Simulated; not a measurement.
# CuNi2: properties of a relaxed candidate

The task, for CuNi2: compute bands, density of states and charges, tighten the relaxation and compute its phonons.

Computed with an electronic-structure code (DFT PBE, scalar-relativistic, plane waves, PAW, unless a step's input says otherwise).

2 further runs of the same task are left out: 1 that didn't finish, 1 set aside as unsound or not needed. Runs told in other sessions of the task aren't counted.

**1. The system as given**

It takes space group P-62m (No. 189, hexagonal). Conventional cell: a = 4.335 Å, b = 4.335 Å, c = 4.137 Å, α = 90.00°, β = 90.00°, γ = 120.00°. Cu (site symmetry -6) has 3 Cu at 2.50 Å and 9 Ni at 2.50 to 2.53 Å in its first shell of neighbours. Around Ni (site symmetry m2m) lie 8 Ni at 2.46 to 2.52 Å and 4 Cu at 2.53 Å. Ni (site symmetry -62m) has 6 Cu at 2.50 Å and 6 Ni at 2.51 Å in its first shell of neighbours.

Coordinates:

```
CELL_PARAMETERS angstrom
4.33530 0.00000 0.00000
-2.16765 3.75448 0.00000
0.00000 0.00000 4.13665
ATOMIC_POSITIONS crystal
Cu 0.33333 0.66667 0.50000
Cu 0.66667 0.33333 0.50000
Ni 0.00000 0.67227 0.00000
Ni 0.67227 0.00000 0.00000
Ni 0.32773 0.32773 0.00000
Ni 0.00000 0.00000 0.50000
```

It is the end of an earlier relaxation with the same method, from a generated guess; it is a trial structure. At a tolerance of 0.05 Å it has space group P-62m (No. 189); it has 11.22 Å³/atom, an uncorrected energy of +0.05 eV/atom over the elements.

**2. Electronic structure at the relaxed geometry**

input.yaml reads:

```yaml
crystal:
  lattice:
    - [4.335296765, 0.0, 0.0]
    - [-2.1676483825, 3.7544771314, 0.0]
    - [0.0, 0.0, 4.1366542014]
  atoms:
    - { symbol: Cu, position: [0.3333333333, 0.6666666667, 0.5] }
    - { symbol: Cu, position: [0.6666666667, 0.3333333333, 0.5] }
    - { symbol: Ni, position: [0.0, 0.6722749039, 0.0], spin: 0.53 }
    - { symbol: Ni, position: [0.6722749039, 0.0, 0.0], spin: 0.53 }
    - { symbol: Ni, position: [0.3277250961, 0.3277250961, 0.0], spin: 0.53 }
    - { symbol: Ni, position: [0.0, 0.0, 0.5], spin: 0.43 }
basis:
  ecutwfc: 420
kpoints:
  mp_grid: { grid: [12, 12, 10] }
  band_path:
    path:
      - [[0.0, 0.0, 0.0], [0.5, 0.0, 0.0], [0.33333333, 0.33333333, 0.0], [0.0, 0.0, 0.0], [0.0, 0.0, 0.5], [0.5, 0.0, 0.5], [0.33333333, 0.33333333, 0.5], [0.0, 0.0, 0.5]]
      - [[0.5, 0.0, 0.5], [0.5, 0.0, 0.0]]
      - [[0.33333333, 0.33333333, 0.5], [0.33333333, 0.33333333, 0.0]]
    npoints: 14
hamiltonian:
  xc: pbe
scf:
  occupations: { method: gaussian, width: 0.1 }
  n_extra_bands: 15
output:
  forces: true
  stress: true
  eigenvalues: true
  populations: true
  dos: { projected: true, de: 0.02, nscf_kmesh: { grid: [15, 15, 12] } }
  bader: true
  write_density: true
  write_potential: true
  elf: true
  volumetric_format: npy
magnetization:
  spin_polarized: true
checkpoint:
  read: start.run
  write: ck
  compress: false
  write_wavefunctions: false
  write_every: 100000
```

Started as:

```sh
dft run input.yaml --threads 4 --pin off --max-ram 8192MiB --backend cpu --events-out ev --progress --plain --runs-dir out
```

The log of the run (excerpt; [...] marks lines left out):

```text
Warning: checkpoint.read: spin seed differs: saved 26d8286be4c2…, current 6a8273b8c969…; the loaded state replaces the seed-built initial guess (but the starting_ns of a DFT+U solve that opens without the state's occupation matrices), so the run may converge into the producing seed's [...]
Warning: RAYON_NUM_THREADS=4 ignored (pool sized by the plan → 4); use --threads N
scf.n_extra_bands = 15 over 55 filled bands (N_el = 110.0): the run solves 70 bands
[...]
Pseudopotentials: kind: paw
Pseudopotential: Cu, paw, valence charge 19, recommended cutoff 420 eV (normal), Cu.paw
Pseudopotential: Ni, paw, valence charge 18, recommended cutoff 420 eV (normal), Ni.paw
Functional definition: PBE
[...]
Crystal: 6 atoms, lattice volume = 67.331 Å³
[...]
--- Stress (GPa, compression-positive) ---
        0.028064       0.000000      -0.000000
        0.000000       0.028064       0.000000
       -0.000000       0.000000       0.030319
  P = ⅓ Tr σ = 0.0288 GPa (0.288 kbar)
--- Band table (eV; the first three rows and the last of 228) ---
[...]
--- Löwdin populations: 6 sites ---
  site symbol       q [e]    m [muB]
     0     Cu     18.7615     0.0164
     1     Cu     18.7615     0.0164
     2     Ni     17.8246     0.4684
     3     Ni     17.8246     0.4684
     4     Ni     17.8246     0.4684
     5     Ni     17.8151     0.3867
  spilling = 0.010801 (of n_electrons = 110.000000)
--- Bader charges: 6 sites ---
  site symbol  charge [e]  shift [e]    m [muB]
     0     Cu      0.0392     0.0005    -0.0093
     1     Cu      0.0392     0.0005    -0.0093
     2     Ni     -0.0235     0.0002     0.4563
     3     Ni     -0.0235     0.0002     0.4563
     4     Ni     -0.0235     0.0002     0.4563
     5     Ni     -0.0077     0.0003     0.3728
  estimated error of the sums over rays = 2.1e-4 e
```

Wall time 3 min (4 threads of Intel Xeon at 2.50GHz (Skylake/Cascade Lake), shared host); peak memory 1.1 GiB.

start.run is the saved state of the run that this one goes on from.

Site by site:

```
atom  moment in the atom's sphere (μB)  Löwdin electrons  Bader charge (e)  Bader volume (Å³)
 Cu1                              0.01             18.76             +0.04               11.1
 Cu2                              0.01             18.76             +0.04               11.1
 Ni3                              0.48             17.82             -0.02               11.3
 Ni4                              0.48             17.82             -0.02               11.3
 Ni5                              0.48             17.82             -0.02               11.3
 Ni6                              0.39             17.81             -0.01               11.2
```

The Löwdin counts miss 1.19 of the 110 electrons, which the atomic orbitals do not span, so they are no charges.

From bands.tsv, the levels nearest the Fermi level at the path's corners, in eV from the Fermi level:

```
point  band 56 up  band 52 dn  band 53 dn  band 54 dn  band 55 dn  band 56 dn  band 57 up  band 57 dn
    Γ       -0.50       -0.31       -0.22       -0.22       -0.05       -0.05        4.13        4.26
    M       -0.28       -0.18       -0.14       -0.05       -0.02        0.33        1.04        1.27
    K       -0.42       -0.25       -0.18       -0.18       -0.07        0.00       -0.42        0.00
    Γ       -0.50       -0.31       -0.22       -0.22       -0.05       -0.05        4.13        4.26
    A       -0.47       -0.26       -0.26       -0.12        0.10        0.10        5.03        5.06
    L       -0.14       -0.21       -0.08        0.00        0.16        0.28       -0.07        0.33
    H       -0.07       -0.15       -0.15       -0.11       -0.02        0.19       -0.07        0.19
    A       -0.47       -0.26       -0.26       -0.12        0.10        0.10        5.03        5.06
    L       -0.14       -0.21       -0.08        0.00        0.16        0.28       -0.07        0.33
    M       -0.28       -0.18       -0.14       -0.05       -0.02        0.33        1.04        1.27
    H       -0.07       -0.15       -0.15       -0.11       -0.02        0.19       -0.07        0.19
    K       -0.42       -0.25       -0.18       -0.18       -0.07        0.00       -0.42        0.00
```

Counts of states by energy window (eV from the Fermi level), total and by projection:

```csv
from,to,total,Cu 3d,Ni 4s,Ni 3d
-8,-7,0.58,0.01,0.33,0.01
-7,-6,0.85,0.03,0.45,0.04
-6,-5,1.43,0.16,0.68,0.19
-5,-4,4.84,1.83,0.92,1.58
-4,-3,11.27,6.15,0.37,4.33
-3,-2,13.86,6.12,0.28,7.02
-2,-1,14.40,3.32,0.29,10.29
-1,0,14.48,1.89,0.22,12.09
0,1,3.58,0.20,0.38,2.53
1,2,1.86,0.10,0.42,0.65
2,3,1.54,0.06,0.34,0.33
3,4,1.41,0.04,0.29,0.21
4,5,1.04,0.02,0.16,0.11
5,6,0.72,0.01,0.17,0.06
```

Below -8 eV lie 48 or so more states.

Density in a lattice plane of the grid's cell (edges 4.34 and 4.34 Å, at 0.500 of the third edge), which holds Cu and Ni.

Ten even steps from '0' (0.23 e/Å³) to '9' (55.38 e/Å³):
```
631000000000000000000146
210000000000000000000123
000000000000000000000000
000000000110000000000000
000000013431000000000000
000000258741000000000000
000001479620000000000000
000001355210000000000000
000001111000000000000000
000000000000000000000000
000000000000000011110000
000000000000001255310000
000000000000002697410000
000000000000014785200000
000000000000013431000000
000000000000001100000000
000000000000000000000000
232100000000000000000001
664100000000000000000013
973100000000000000000137
```
Columns run along the first of these edges and rows up along the second, over one cell in 24 and 20 even steps from the bottom left corner. Atoms in the plane (fractional): Cu at (0.33, 0.67), Cu at (0.67, 0.33), Ni at (0.00, 0.00).

ELF in the same plane.

Ten even steps from '0' (0.17) to '9' (0.87):
```
642100010000000110001346
321000000000000000001234
100000000000000000001122
000000001221000000000000
000000135652000000000000
110001379962000011000001
110002699841000110000011
100013677410000000000000
000002332100000000000000
000000000000000000000000
000000000000000123320000
100000000100001477631000
110000011100014899620000
100000011000026997310001
000000001000025653100000
000000000000012210000000
122110000000000000000000
343210000000000000000012
664310001000000011000124
764210001100001111001246
```
Columns run along the first of these edges and rows up along the second, over one cell in 24 and 20 even steps from the bottom left corner. Atoms in the plane (fractional): Cu at (0.33, 0.67), Cu at (0.67, 0.33), Ni at (0.00, 0.00).

Both are smooth fields of the valence electrons: close to the nuclei they are not physical.

Spin density (up less down) in a lattice plane of the grid's cell (edges 4.34 and 4.34 Å, at 0.500 of the third edge), which holds Cu and Ni.

Values in e/Å³, 12 rows by 12 columns:
```
0.40 0.06 0.00 0.00 0.00 0.00 0.00 0.00 0.00 0.00 0.05 0.34
0.03 0.00 0.00 0.00 0.00 0.00 0.00 0.00 0.00 0.00 0.02 0.05
0.00 0.00 0.00 0.00 0.02 0.02 0.00 0.00 0.00 0.00 0.00 0.00
0.00 0.00 0.00 0.02 0.07 0.02 0.00 0.00 0.00 0.00 0.00 0.00
0.00 0.00 0.00 0.02 0.02 0.00 0.00 0.00 0.00 0.00 0.00 0.00
0.00 0.00 0.00 0.00 0.00 0.00 0.00 0.00 0.00 0.00 0.00 0.00
0.00 0.00 0.00 0.00 0.00 0.00 0.00 0.00 0.02 0.02 0.00 0.00
0.00 0.00 0.00 0.00 0.00 0.00 0.00 0.02 0.07 0.02 0.00 0.00
0.00 0.00 0.00 0.00 0.00 0.00 0.00 0.02 0.02 0.00 0.00 0.00
0.03 0.05 0.02 0.00 0.00 0.00 0.00 0.00 0.00 0.00 0.00 0.00
0.40 0.34 0.05 0.00 0.00 0.00 0.00 0.00 0.00 0.00 0.00 0.06
1.54 0.40 0.03 0.00 0.00 0.00 0.00 0.00 0.00 0.00 0.03 0.40
```
Columns run along the first of these edges and rows up along the second, over one cell in 12 and 12 even steps from the bottom left corner. Atoms in the plane (fractional): Cu at (0.33, 0.67), Cu at (0.67, 0.33), Ni at (0.00, 0.00).

[end of part 1 of 3]
